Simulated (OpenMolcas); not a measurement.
# Cm⁶⁺ among point charges: CASSCF levels and susceptibility, part 2 of 2

Aim: the splitting of the states of Cm⁶⁺ in the field of 2 point charges, its lowest levels with spin-orbit coupling and its magnetic susceptibility.

OpenMolcas 26.06; ANO-RCC-VDZP, DKH2, active space 4 electrons in 7 orbitals (5f), orbitals: highest spin of each parity. Surroundings: 2 point charges of -1.5 e arranged as a linear pair (D∞h), 2.78 Å from the ion.

## Step 6: RASSI: spin-orbit coupling between the states

The input, a.inp:

```
&RASSI
NrOfJobIphs=3 35 103 31
1 2 3 4 5 6 7 8 9 10 11 12 13 14 15 16 17 18 19 20 21 22 23 24 25 26 27
28 29 30 31 32 33 34 35
1 2 3 4 5 6 7 8 9 10 11 12 13 14 15 16 17 18 19 20 21 22 23 24 25 26 27
28 29 30 31 32 33 34 35 36 37 38 39 40 41 42 43 44 45 46 47 48 49 50 51
52 53 54 55 56 57 58 59 60 61 62 63 64 65 66 67 68 69 70 71 72 73 74 75
76 77 78 79 80 81 82 83 84 85 86 87 88 89 90 91 92 93 94 95 96 97 98 99
100 101 102 103
1 2 3 4 5 6 7 8 9 10 11 12 13 14 15 16 17 18 19 20 21 22 23 24 25 26 27
28 29 30 31
IphNames
JOB001
JOB002
JOB003
EJob
SpinOrbit
DIPRint=1.0
SOCoupling=1000.0
Subsets=2
Property=9
'ANGMOM' 1 'ANGMOM' 2 'ANGMOM' 3 'MLTPL  1' 1 'MLTPL  1' 2 'MLTPL  1' 3
'AMFI' 1 'AMFI' 2 'AMFI' 3
SOProperty=3
'ANGMOM' 1 'ANGMOM' 2 'ANGMOM' 3
```

What it wrote:

```text
SPIN-FREE ENERGIES:
  (Shifted by EMIN (a.u.) =     -31187.4035427481)

 SF State       Relative EMIN(au)   Rel lowest level(eV)    D:o, cm**(-1)      L_eff

     1             0.0000000000        0.0000000000              0.0000         6.0
     2             0.0000898209        0.0024441503             19.7134         6.0
     3             0.0000898209        0.0024441503             19.7134         6.0
     4             0.0003394873        0.0092379196             74.5088         6.0
     5             0.0003394873        0.0092379196             74.5088         6.0
     6             0.0007101278        0.0193235617            155.8550         6.0
     7             0.0007101278        0.0193235617            155.8550         6.0
     8             0.0012125819        0.0329960347            266.1310         6.0
     9             0.0012125819        0.0329960347            266.1310         6.0
    10             0.0020112473        0.0547288267            441.4178         6.0
    11             0.0020112473        0.0547288267            441.4178         6.0
    12             0.0035125613        0.0955816631            770.9181         6.0
    13             0.0035125613        0.0955816631            770.9181         6.0
    14             0.0594010719        1.6163855098          13037.0283         3.0
    15             0.0594010719        1.6163855098          13037.0283         3.0
    16             0.0608012061        1.6544851021          13344.3223         3.0
    17             0.0608012061        1.6544851021          13344.3223         3.0
    18             0.0618554026        1.6831712521          13575.6917         0.0
    19             0.0628360035        1.7098547607          13790.9087         3.0
    20             0.0628360035        1.7098547607          13790.9087         3.0
    21             0.0638068163        1.7362719247          14003.9775         3.0
    36             0.0771847785        2.1003048195          16940.1008         7.0
    37             0.0771847785        2.1003048195          16940.1008         7.0
    38             0.0777926296        2.1168452913          17073.5087         7.0
    39             0.0777926296        2.1168452913          17073.5087         7.0
    40             0.0782642415        2.1296785058          17177.0156         7.0
    41             0.0782642415        2.1296785058          17177.0156         7.0
    42             0.0786467924        2.1400882443          17260.9758         7.0
    43             0.0786467924        2.1400882443          17260.9758         7.0
    44             0.0789404642        2.1480794604          17325.4293         7.0
    45             0.0789404642        2.1480794604          17325.4293         7.0
    46             0.0791414350        2.1535481567          17369.5373         7.0
    47             0.0791414350        2.1535481567          17369.5373         7.0
    48             0.0792548999        2.1566356921          17394.4399         7.0
    49             0.0792548999        2.1566356921          17394.4399         7.0
    50             0.0792910441        2.1576192279          17402.3727         7.0
    23             0.0960763430        2.6143704774          21086.3200         4.0
    22             0.0960763430        2.6143704774          21086.3200         4.0
    24             0.0965095780        2.6261594030          21181.4041         4.0
    26             0.0968939509        2.6366187220          21265.7641         4.0
Eigenvalues of complex Hamiltonian:
   -----------------------------------
  (Shifted by EMIN (a.u.) =     -31187.4035427481)

 SO State       Relative EMIN(au)   Rel lowest level(eV)    D:o, cm**(-1)     J-value

     1            -0.0875172109        0.0000000000              0.0000         4.0
     2            -0.0873185022        0.0054071399             43.6115         3.9
     3            -0.0873185022        0.0054071397             43.6115         3.9
     4            -0.0867294097        0.0214371616            172.9024         3.5
     5            -0.0867294098        0.0214371615            172.9024         3.5
     6            -0.0856594793        0.0505514512            407.7250         2.9
     7            -0.0856594793        0.0505514512            407.7250         2.9
     8            -0.0836614390        0.1049208997            846.2441         1.6
     9            -0.0836614390        0.1049208997            846.2441         1.6
    10            -0.0535945030        0.9230839063           7445.1738         5.0
    11            -0.0535083903        0.9254271531           7464.0734         4.9
    12            -0.0535083903        0.9254271532           7464.0734         4.9
    13            -0.0532291119        0.9330267054           7525.3679         4.6
    14            -0.0532291119        0.9330267055           7525.3679         4.6
    15            -0.0526991748        0.9474470300           7641.6756         4.1
    16            -0.0526991748        0.9474470300           7641.6756         4.1
    17            -0.0518628135        0.9702055805           7825.2357         3.3
    18            -0.0518628135        0.9702055805           7825.2357         3.3
    19            -0.0507341427        1.0009182763           8072.9503         1.8
    20            -0.0507341427        1.0009182762           8072.9503         1.8
    21            -0.0238005618        1.7338183503          13984.1881         6.0
    22            -0.0237554137        1.7350468913          13994.0969         5.9
    23            -0.0237554137        1.7350468914          13994.0969         5.9
    24            -0.0236073125        1.7390769310          14026.6014         5.7
    25            -0.0236073125        1.7390769309          14026.6014         5.7
    26            -0.0233307239        1.7466032904          14087.3056         5.3
    27            -0.0233307239        1.7466032903          14087.3056         5.3
    28            -0.0229057325        1.7581678936          14180.5804         4.6
    29            -0.0229057325        1.7581678937          14180.5804         4.6
    30            -0.0223363311        1.7736620950          14305.5496         3.7
    31            -0.0223363311        1.7736620949          14305.5496         3.7
    32            -0.0216654068        1.7919188767          14452.8004         2.0
    33            -0.0216654068        1.7919188767          14452.8004         2.0
    34            -0.0087357329        2.1437532278          17290.5358         1.0
    35            -0.0087357329        2.1437532276          17290.5358         1.0
    36            -0.0013163028        2.3456462051          18918.9125         7.0
    37            -0.0013035227        2.3459939691          18921.7174         6.9
    38            -0.0013035227        2.3459939690          18921.7174         6.9
    39            -0.0012544684        2.3473288051          18932.4836         6.7
    40            -0.0012544684        2.3473288052          18932.4836         6.7
    41            -0.0011730938        2.3495431211          18950.3433         6.4
Weights of the five most important spin-orbit-free states for each spin-orbit state.

 SO State  Total energy (au)           Spin-free states, spin, and weights
 -------------------------------------------------------------------------------------------------------
    1        -0.087517       1 2.0  0.2573    2 2.0  0.1972    3 2.0  0.1972   51 1.0  0.0776    4 2.0  0.0757
    2        -0.087319       3 2.0  0.2524    1 2.0  0.1368    5 2.0  0.1259    4 2.0  0.1259    7 2.0  0.0675
    3        -0.087319       2 2.0  0.2524    1 2.0  0.1368    4 2.0  0.1259    5 2.0  0.1259    6 2.0  0.0675
    4        -0.086729       5 2.0  0.1915    7 2.0  0.1430    6 2.0  0.1430    9 2.0  0.1127    8 2.0  0.1127
    5        -0.086729       4 2.0  0.1915    6 2.0  0.1430    7 2.0  0.1430    8 2.0  0.1127    9 2.0  0.1127
    6        -0.085659      10 2.0  0.1786   11 2.0  0.1786    8 2.0  0.1391    9 2.0  0.1391    7 2.0  0.0669
    7        -0.085659      11 2.0  0.1786   10 2.0  0.1786    9 2.0  0.1391    8 2.0  0.1391    6 2.0  0.0669
    8        -0.083661      12 2.0  0.2716   13 2.0  0.2716   10 2.0  0.1007   11 2.0  0.1007   60 1.0  0.0642
    9        -0.083661      13 2.0  0.2716   12 2.0  0.2716   11 2.0  0.1007   10 2.0  0.1007   61 1.0  0.0642
   10        -0.053595       5 2.0  0.2743    4 2.0  0.2743    2 2.0  0.1774    3 2.0  0.1774   52 1.0  0.0440
   11        -0.053508       1 2.0  0.2454    6 2.0  0.1640    7 2.0  0.1640    3 2.0  0.1295    2 2.0  0.1114
   12        -0.053508       1 2.0  0.2454    7 2.0  0.1640    6 2.0  0.1640    2 2.0  0.1295    3 2.0  0.1114
```

These steps: 63 s of run time, 1 thread of Arm Neoverse V2, shared host.

States without spin-orbit coupling:

| state | degeneracy | E (cm-1) | free-ion L (%) |
| --- | --- | --- | --- |
| 5Sigma | 1 | 0 | I (100) |
| 5Pi | 2 | 20 | I (100) |
| 5Delta | 2 | 75 | I (100) |
| 5Phi | 2 | 156 | I (100) |
| 5Gamma | 2 | 266 | I (100) |
| 5H | 2 | 441 | I (100) |
| 5I | 2 | 771 | I (100) |
| 5Phi | 2 | 13037 | F (98) |
| 5Delta | 2 | 13344 | F (98) |
| 5Sigma | 1 | 13576 | S (100) |
| 5Pi | 2 | 13791 | F (99) |
| 5Sigma | 1 | 14004 | F (100) |
| 3K | 2 | 16940 | K (100) |
| 3I | 2 | 17074 | K (99) |
| 3H | 2 | 17177 | K (99) |
| 3Gamma | 2 | 17261 | K (99) |
| 3Phi | 2 | 17325 | K (99) |
| 3Delta | 2 | 17370 | K (100) |
| 3Pi | 2 | 17394 | K (100) |
| 3Sigma | 1 | 17402 | K (100) |
| 5Gamma | 2 | 21086 | G (100) |
| 5Sigma | 1 | 21181 | G (99) |
| 5Pi | 2 | 21266 | G (99) |
| 3Sigma | 1 | 21432 | H (100) |

With spin-orbit coupling:

```
E (cm-1)  Degeneracy  2S+1     J  abs mJ (%)                g
     0.0           1     5  4.00     0 (100)                 
    43.6           2     5  4.00     1 (100)   0.00 0.00 1.32
   172.9           2     5  4.00     2 (100)   0.00 0.00 2.63
   407.7           2     5  4.00     3 (100)   0.00 0.00 3.92
   846.2           2     5  4.00     4 (100)   0.00 0.00 5.20
    7445           1     5  5.00     0 (100)                 
    7464           2     5  5.00     1 (100)   0.00 0.00 1.84
    7525           2     5  5.00     2 (100)   0.00 0.00 3.68
    7642           2     5  5.00     3 (100)   0.00 0.00 5.51
    7825           2     5  5.00     4 (100)   0.00 0.00 7.34
    8073           2     5  5.00     5 (100)   0.00 0.00 9.21
   13984           1     5  5.99     0 (100)                 
   13994           2     5  5.99     1 (100)   0.00 0.00 2.12
   14027           2     5  5.99     2 (100)   0.00 0.00 4.25
   14087           2     5  6.00     3 (100)   0.00 0.00 6.37
   14181           2     5  6.00     4 (100)   0.00 0.00 8.49
   14306           2     5  6.00     5 (100)  0.00 0.00 10.62
   14453           2     5  6.00     6 (100)  0.00 0.00 12.78
   17291           2     5  2.02     2 (100)   0.00 0.00 3.42
   18919           1     5  6.99     0 (100)                 
   18922           2     5  6.99     1 (100)   0.00 0.00 2.26
   18932           2     5  6.99     2 (100)   0.00 0.00 4.53
   18950           2     5  7.00     3 (100)   0.00 0.00 6.78
   18977           2     5  7.00     4 (100)   0.00 0.00 9.04
```

The table of states holds 24 of 93 computed; the rest, higher up, is left out. Principal g values are given for doublets only; a zero marks a field direction without first-order Zeeman splitting.

Powder χT (cm³ K/mol): 0.07 at 2 K, 0.16 at 5 K, 0.33 at 10 K, 0.59 at 20 K, 0.86 at 50 K, 0.95 at 100 K, 0.98 at 150 K, 1.00 at 200 K, 1.02 at 250 K, 1.03 at 300 K.

Stevens parameters of the J = 4 multiplet, 846 cm⁻¹ wide (cm⁻¹): B20 = 1.762e+01, B40 = 2.957e-02, B60 = 2.414e-04.

Orbitals of the lowest block (energies include the constant potential of the surroundings):

| shell | space | energy (hartree) | mean occupation | ⟨r²⟩ (bohr²) |
| --- | --- | --- | --- | --- |
| 1s | inactive | -4728.3806 | 2.000 | 0.000203 |
| 2s | inactive | -909.0908 | 2.000 | 0.00336 |
| 2p | inactive | -752.5164 | 6.000 | 0.00305 |
| 3s | inactive | -238.0268 | 2.000 | 0.0219 |
| 3p | inactive | -194.2390 | 6.000 | 0.0237 |
| 3d | inactive | -155.1981 | 10.000 | 0.0201 |
| 4s | inactive | -65.8392 | 2.000 | 0.101 |
| 4p | inactive | -51.2604 | 6.000 | 0.117 |
| 4d | inactive | -36.2890 | 10.000 | 0.128 |
| 4f | inactive | -21.1388 | 14.000 | 0.124 |
| 5s | inactive | -17.4272 | 2.000 | 0.425 |
| 5p | inactive | -12.6737 | 6.000 | 0.531 |
| 5d | inactive | -7.3945 | 10.000 | 0.721 |
| 5f | RAS2 |  | 4.000 | 1.30 |
| 6s | inactive | -4.5221 | 2.000 | 1.99 |
| 6p | inactive | -3.1182 | 6.000 | 2.57 |

## Step 7: Results

This closing draws on all 2 parts.

| quantity | value |
| --- | --- |
| method | CASSCF |
| spin-free ground state | 5Sigma, 1-fold in its orbital part |
| first state of the same spin within the active space | 5Pi at 19.7 cm⁻¹ |
| lowest level | 1-fold |
| next level | 43.6 cm⁻¹ |
| χT at 300 K | 1.03 cm³ K/mol |
| effective moment at 300 K | 2.87 μB |

**Reading.** The spin-free ground state (5Sigma) comes to 100 % from free-ion I terms and keeps the highest spin of the shell. The triplets, singlets rest on orbitals optimised for another spin in at least one step, which raises them against the optimised states. Not all states of the active space went into the spin-orbit step. High states of lower spin are left out of the spin-orbit mixing, so the order of close 5f levels may be wrong. Point charges carry no covalency, so the field is a model and not that of real ligands.
